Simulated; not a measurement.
# CdInS₂: a line through a two-coordinate scan, part 2 of 2

Aim: follow the energy of CdInS₂ (P-3m1, No. 164; 4 atoms in the cell) along one coordinate, shift of S3 along [0 0 1], with the other held at c/a of the conventional cell at fixed volume = 1.672.

DFT PBE, scalar-relativistic, plane waves, PAW.

### 6 The run at (−0.083 Å, 1.672)

Input file input.yaml:

```yaml
crystal:
  lattice:
    - [3.9376172829, 0.0, 0.0]
    - [-1.9688086414, 3.4100765974, 0.0]
    - [0.0, 0.0, 6.58212105]
  atoms:
    - { symbol: Cd, position: [0.0, 0.0, 0.0] }
    - { symbol: In, position: [0.0, 0.0, 0.5] }
    - { symbol: S, position: [0.6666666667, 0.3333333333, 0.7456400186] }
    - { symbol: S, position: [0.3333333333, 0.6666666667, 0.2543599814] }
basis:
  ecutwfc: 420
kpoints:
  mp_grid: { grid: [12, 12, 6] }
hamiltonian:
  xc: pbe
scf:
  occupations: { method: gaussian, width: 0.15 }
output:
  forces: true
  stress: true
  eigenvalues: true
```

Run with:

```bash
dft run input.yaml --threads 2 --pin off --max-ram 4096MiB --backend cpu --events-out ev --progress --plain --runs-dir out
```

What it wrote, cut to the lines that bear on the results:

```text
Warning: RAYON_NUM_THREADS=2 ignored (pool sized by the plan → 2); use --threads N
[...]
Pseudopotentials: kind: paw
Pseudopotential: Cd, paw, valence charge 20, recommended cutoff 420 eV (normal), Cd.paw
Pseudopotential: In, paw, valence charge 13, recommended cutoff 420 eV (normal), In.paw
Pseudopotential: S, paw, valence charge 6, recommended cutoff 420 eV (normal), S.paw
Functional definition: PBE
[...]
Crystal: 4 atoms, lattice volume = 88.382 Å³
Basis set: ecut = 420 eV, 1761 PW (Γ), exchange–correlation on 54×54×90 points (8 copies of the dense FFT grid, shifted against one another)
Bands: 27, of which v1, the nominal top of the filled ones, is band 23 counted from 1 (22 counted from 0)
Symmetry: 12 space group operations
Space group: P-3m1 (ITA 164), of the structure as read, at distance tolerance 4.5e-5 Å
k-points: 100 of 864
[...]
SCF iter   1: F=—  HF=-15657.932037 eV  |F-HF|=—  |Δ(HF+E_count)|=         —  Δρ=2.26e-3  dr2=7.28e-3  ethr=1.77e-3  ⟨swp⟩=5.1  Hψ=10613  notcnv=0
[...]
SCF iter   7: F=-15657.930651 eV  HF=-15657.930651 eV  |F-HF|=1.98e-10  |Δ(HF+E_count)|=   9.25e-9  Δρ=2.83e-6  dr2=4.21e-9  ethr=2.22e-10  ⟨swp⟩=4.5  Hψ=8722  notcnv=0
[...]
SCF converged after 7 iterations
Free energy (F): -15657.930651 eV
[...]
E sigma→0 (E₀):  -15657.922151 eV
Entropy (-TS):   -0.017000 eV (-4.250 meV/atom)
Fermi energy:    9.647634 eV
[...]
--- Forces (eV/Å), atoms counted from 1 ---
  atom   1  Cd     0.00000000    -0.00000000     0.00000000
  atom   2  In     0.00000000     0.00000000     0.00000000
  atom   3  S      0.00000000     0.00000000     0.39503902
  atom   4  S     -0.00000000    -0.00000000    -0.39503902
[...]
--- Stress (GPa, compression-positive) ---
       -1.066131      -0.000000       0.000000
       -0.000000      -1.066131       0.000000
        0.000000       0.000000       3.616172
  P = ⅓ Tr σ = 0.4946 GPa (4.946 kbar)
--- Band table (eV; the first three rows and the last of 100) ---
[... band rows left out ...]
[...]
```

It took 8.3 s on 2 threads of Intel Xeon at 2.70GHz, shared host; peak memory 0.52 GiB.

That is 20 meV/atom from the zero.

### 7 Point (0.000 Å, 1.672)

input.yaml: that of step 6 with these lines changed.

```diff
@@ -8,4 +8,4 @@
     - { symbol: In, position: [0.0, 0.0, 0.5] }
-    - { symbol: S, position: [0.6666666667, 0.3333333333, 0.7456400186] }
-    - { symbol: S, position: [0.3333333333, 0.6666666667, 0.2543599814] }
+    - { symbol: S, position: [0.6666666667, 0.3333333333, 0.7578554487] }
+    - { symbol: S, position: [0.3333333333, 0.6666666667, 0.2421445513] }
 basis:
@@ -22 +22,5 @@
   eigenvalues: true
+  write_density: true
+  write_potential: true
+  elf: true
+  volumetric_format: npy
```

Run with:

```bash
dft run input.yaml --threads 2 --pin off --max-ram 4096MiB --backend cpu --events-out ev --progress --plain --runs-dir out
```

What it wrote, cut to the lines that bear on the results:

```text
Warning: RAYON_NUM_THREADS=2 ignored (pool sized by the plan → 2); use --threads N
[...]
[... 5 set-up lines as earlier in the session ...]
[...]
Crystal: 4 atoms, lattice volume = 88.382 Å³
Basis set: ecut = 420 eV, 1761 PW (Γ), exchange–correlation on 54×54×90 points (8 copies of the dense FFT grid, shifted against one another)
Bands: 27, of which v1, the nominal top of the filled ones, is band 23 counted from 1 (22 counted from 0)
[... 2 set-up lines as earlier in the session ...]
k-points: 100 of 864
[...]
SCF iter   1: F=—  HF=-15657.969491 eV  |F-HF|=—  |Δ(HF+E_count)|=         —  Δρ=2.08e-3  dr2=6.97e-3  ethr=1.77e-3  ⟨swp⟩=5.2  Hψ=10683  notcnv=0
[...]
SCF iter   7: F=-15657.968379 eV  HF=-15657.968379 eV  |F-HF|=3.49e-10  |Δ(HF+E_count)|=   7.02e-9  Δρ=3.10e-6  dr2=4.24e-9  ethr=2.22e-10  ⟨swp⟩=8.3  Hψ=16228  notcnv=0
[...]
SCF converged after 7 iterations
Free energy (F): -15657.968379 eV
[...]
E sigma→0 (E₀):  -15657.959664 eV
Entropy (-TS):   -0.017430 eV (-4.358 meV/atom)
Fermi energy:    9.512313 eV
[...]
--- Forces (eV/Å), atoms counted from 1 ---
  atom   1  Cd     0.00000000     0.00000000     0.00000000
  atom   2  In     0.00000000    -0.00000000     0.00000000
  atom   3  S      0.00000000     0.00000000     0.06129166
  atom   4  S     -0.00000000    -0.00000000    -0.06129166
[...]
--- Stress (GPa, compression-positive) ---
       -0.907295      -0.000000       0.000000
       -0.000000      -0.907295       0.000000
        0.000000       0.000000       3.345147
  P = ⅓ Tr σ = 0.5102 GPa (5.102 kbar)
--- Band table (eV; the first three rows and the last of 100) ---
[... band rows left out ...]
[...]
```

It took 7.5 s on 2 threads of Intel Xeon at 2.70GHz, shared host; peak memory 0.52 GiB.

Density in a lattice plane of the grid's cell (edges 3.94 and 6.58 Å, at 0.000 of the third edge), which holds Cd and In.

Values in e/Å³, 12 rows by 8 columns:
```
 7.82  2.97  0.32  0.12  0.11  0.12  0.32  2.97
 0.40  0.26  0.16  0.19  0.23  0.19  0.16  0.26
 0.11  0.11  0.14  0.23  0.30  0.23  0.14  0.11
 0.32  0.23  0.16  0.18  0.20  0.18  0.16  0.23
 4.24  1.85  0.30  0.12  0.09  0.12  0.30  1.85
12.48  5.04  0.49  0.11  0.06  0.11  0.49  5.04
 4.24  1.85  0.30  0.12  0.09  0.12  0.30  1.85
 0.32  0.23  0.16  0.18  0.20  0.18  0.16  0.23
 0.11  0.11  0.14  0.23  0.30  0.23  0.14  0.11
 0.40  0.26  0.16  0.19  0.23  0.19  0.16  0.26
 7.82  2.97  0.32  0.12  0.11  0.12  0.32  2.97
26.58  9.99  0.60  0.11  0.07  0.11  0.60  9.99
```
Columns run along the first of these edges and rows up along the second, over one cell in 8 and 12 even steps from the bottom left corner. Atoms in the plane (fractional): Cd at (0.00, 0.00), In at (0.00, 0.50).

ELF in the same plane.

Values, 12 rows by 8 columns:
```
0.55 0.41 0.16 0.18 0.27 0.18 0.16 0.41
0.19 0.15 0.18 0.52 0.66 0.52 0.18 0.15
0.09 0.11 0.29 0.64 0.73 0.64 0.29 0.11
0.22 0.19 0.22 0.46 0.60 0.46 0.22 0.19
0.10 0.24 0.21 0.20 0.20 0.20 0.21 0.24
0.00 0.08 0.26 0.15 0.07 0.15 0.26 0.08
0.10 0.24 0.21 0.20 0.20 0.20 0.21 0.24
0.22 0.19 0.22 0.46 0.60 0.46 0.22 0.19
0.09 0.11 0.29 0.64 0.73 0.64 0.29 0.11
0.19 0.15 0.18 0.52 0.66 0.52 0.18 0.15
0.55 0.41 0.16 0.18 0.27 0.18 0.16 0.41
0.92 0.60 0.24 0.10 0.07 0.10 0.24 0.60
```
Columns run along the first of these edges and rows up along the second, over one cell in 8 and 12 even steps from the bottom left corner. Atoms in the plane (fractional): Cd at (0.00, 0.00), In at (0.00, 0.50).

Both are smooth fields of the valence electrons: close to the nuclei they are not physical.

Outside the cores ELF peaks at 0.87 in the shell around S, 0.8 Å from S.

On the map this point reads 10 meV/atom.

### 8 Grid point (0.083 Å, 1.672)

Input file input.yaml:

```yaml
crystal:
  lattice:
    - [3.9376172829, 0.0, 0.0]
    - [-1.9688086414, 3.4100765974, 0.0]
    - [0.0, 0.0, 6.58212105]
  atoms:
    - { symbol: Cd, position: [0.0, 0.0, 0.0] }
    - { symbol: In, position: [0.0, 0.0, 0.5] }
    - { symbol: S, position: [0.6666666667, 0.3333333333, 0.7700708788] }
    - { symbol: S, position: [0.3333333333, 0.6666666667, 0.2299291212] }
basis:
  ecutwfc: 420
kpoints:
  mp_grid: { grid: [12, 12, 6] }
hamiltonian:
  xc: pbe
scf:
  occupations: { method: gaussian, width: 0.15 }
output:
  forces: true
  stress: true
  eigenvalues: true
```

Run with:

```bash
dft run input.yaml --threads 2 --pin off --max-ram 4096MiB --backend cpu --events-out ev --progress --plain --runs-dir out
```

What it wrote, cut to the lines that bear on the results:

```text
[...]
SCF converged after 7 iterations
Free energy (F): -15657.946594 eV
[...]
E sigma→0 (E₀):  -15657.937888 eV
Entropy (-TS):   -0.017413 eV (-4.353 meV/atom)
Fermi energy:    9.347632 eV
[...]
--- Forces (eV/Å), atoms counted from 1 ---
  atom   1  Cd     0.00000000     0.00000000     0.00000000
  atom   2  In     0.00000000    -0.00000000     0.00000000
  atom   3  S      0.00000000     0.00000000    -0.34225820
  atom   4  S     -0.00000000    -0.00000000     0.34225820
[...]
--- Stress (GPa, compression-positive) ---
       -0.369997      -0.000000      -0.000000
       -0.000000      -0.369997       0.000000
       -0.000000       0.000000       3.343382
  P = ⅓ Tr σ = 0.8678 GPa (8.678 kbar)
--- Band table (eV; the first three rows and the last of 100) ---
  k-point 0: bands = ["-93.2233", "-54.3159", "-54.2864", "-54.2864", "-5.2393", "-5.2024", "-5.2024", "-5.1577", "-5.1577", "-4.4520", "-3.4550", "0.4846", "0.5674", "0.5674", "0.8447", "0.8447", "2.9313", "7.1541", "7.2942", "7.2942", "7.5701", "7.8784", "7.8784", "11.0554", "13.9606", [...]
[...]
```

It took 7.5 s on 2 threads of Intel Xeon at 2.70GHz, shared host; peak memory 0.52 GiB.

Energy on the map's scale: 16 meV/atom.

### 9 The run at (0.167 Å, 1.672)

input.yaml: that of step 8 with these lines changed.

```diff
@@ -8,4 +8,4 @@
     - { symbol: In, position: [0.0, 0.0, 0.5] }
-    - { symbol: S, position: [0.6666666667, 0.3333333333, 0.7700708788] }
-    - { symbol: S, position: [0.3333333333, 0.6666666667, 0.2299291212] }
+    - { symbol: S, position: [0.6666666667, 0.3333333333, 0.7823009908] }
+    - { symbol: S, position: [0.3333333333, 0.6666666667, 0.2176990092] }
 basis:
```

Run with:

```bash
dft run input.yaml --threads 2 --pin off --max-ram 4096MiB --backend cpu --events-out ev --progress --plain --runs-dir out
```

What it wrote, cut to the lines that bear on the results:

```text
[...]
SCF converged after 6 iterations
Free energy (F): -15657.855353 eV
[...]
E sigma→0 (E₀):  -15657.846974 eV
Entropy (-TS):   -0.016758 eV (-4.190 meV/atom)
Fermi energy:    9.182367 eV
[...]
--- Forces (eV/Å), atoms counted from 1 ---
  atom   1  Cd    -0.00000000     0.00000000     0.00000000
  atom   2  In     0.00000000     0.00000000     0.00000000
  atom   3  S      0.00000000     0.00000000    -0.79873380
  atom   4  S     -0.00000000    -0.00000000     0.79873380
[...]
--- Stress (GPa, compression-positive) ---
        0.572003      -0.000000      -0.000000
       -0.000000       0.572003       0.000000
       -0.000000       0.000000       3.610125
  P = ⅓ Tr σ = 1.5847 GPa (15.847 kbar)
--- Band table (eV; the first three rows and the last of 100) ---
  k-point 0: bands = ["-93.2045", "-54.2993", "-54.2677", "-54.2677", "-5.2732", "-5.2299", "-5.2299", "-5.1886", "-5.1886", "-4.4709", "-3.4034", "0.4461", "0.5117", "0.5117", "0.8493", "0.8493", "2.9687", "7.1561", "7.3215", "7.3215", "7.5264", "7.9495", "7.9495", "11.1542", "13.8451", [...]
[...]
```

It took 5.6 s on 2 threads of Intel Xeon at 2.70GHz, shared host; peak memory 0.52 GiB.

Energy on the map's scale: 38 meV/atom.

### 10 What came out

What follows sums up all 2 parts.

| shift of S3 along [0 0 1], its symmetry partners moved as symmetry demands (measured in the relaxed cell) (Å) | step | energy (meV/atom) | slope (meV/atom per Å) | pressure (GPa) | largest force on an atom (eV/Å) |
| --- | --- | --- | --- | --- | --- |
| −0.333 | 3 | 112 | −528 | 2.80 | 1.09 |
| −0.250 | 4 | 72 | −429 | 1.60 | 0.89 |
| −0.167 | 5 | 41 | −317 | 0.84 | 0.66 |
| −0.083 | 6 | 20 | −191 | 0.49 | 0.40 |
| 0.000 | 7 | 10 | −30 | 0.51 | 0.06 |
| 0.083 | 8 | 16 | 165 | 0.87 | 0.34 |
| 0.167 | 9 | 38 | 386 | 1.58 | 0.80 |
| 0.250 | – | 80 | 625 | 2.67 | 1.29 |
| 0.333 | – | 143 | 879 | 4.15 | 1.82 |

Energies count from the relaxed crystal. Rows without a step come from runs not printed here or follow by symmetry. Slopes come from the forces (and the stress, where the cell changes), not from differences of energies.

In words: The lowest point of the line is at 0.000 Å, 10 meV/atom from the zero. A fit to energies and slopes at the lowest point and its two neighbours puts the minimum at 0.0133 Å, with a curvature of about 2200 meV/atom per Å². The highest point computed, at 0.333 Å, lies 133 meV/atom above the lowest. This is one cut through a surface in two coordinates; the map's lowest point lies off it. A rigid map gives upper bounds: relaxing the other coordinates can only lower a point. The final runs have no spin polarisation, so no magnetic state was tried and one may lie lower.
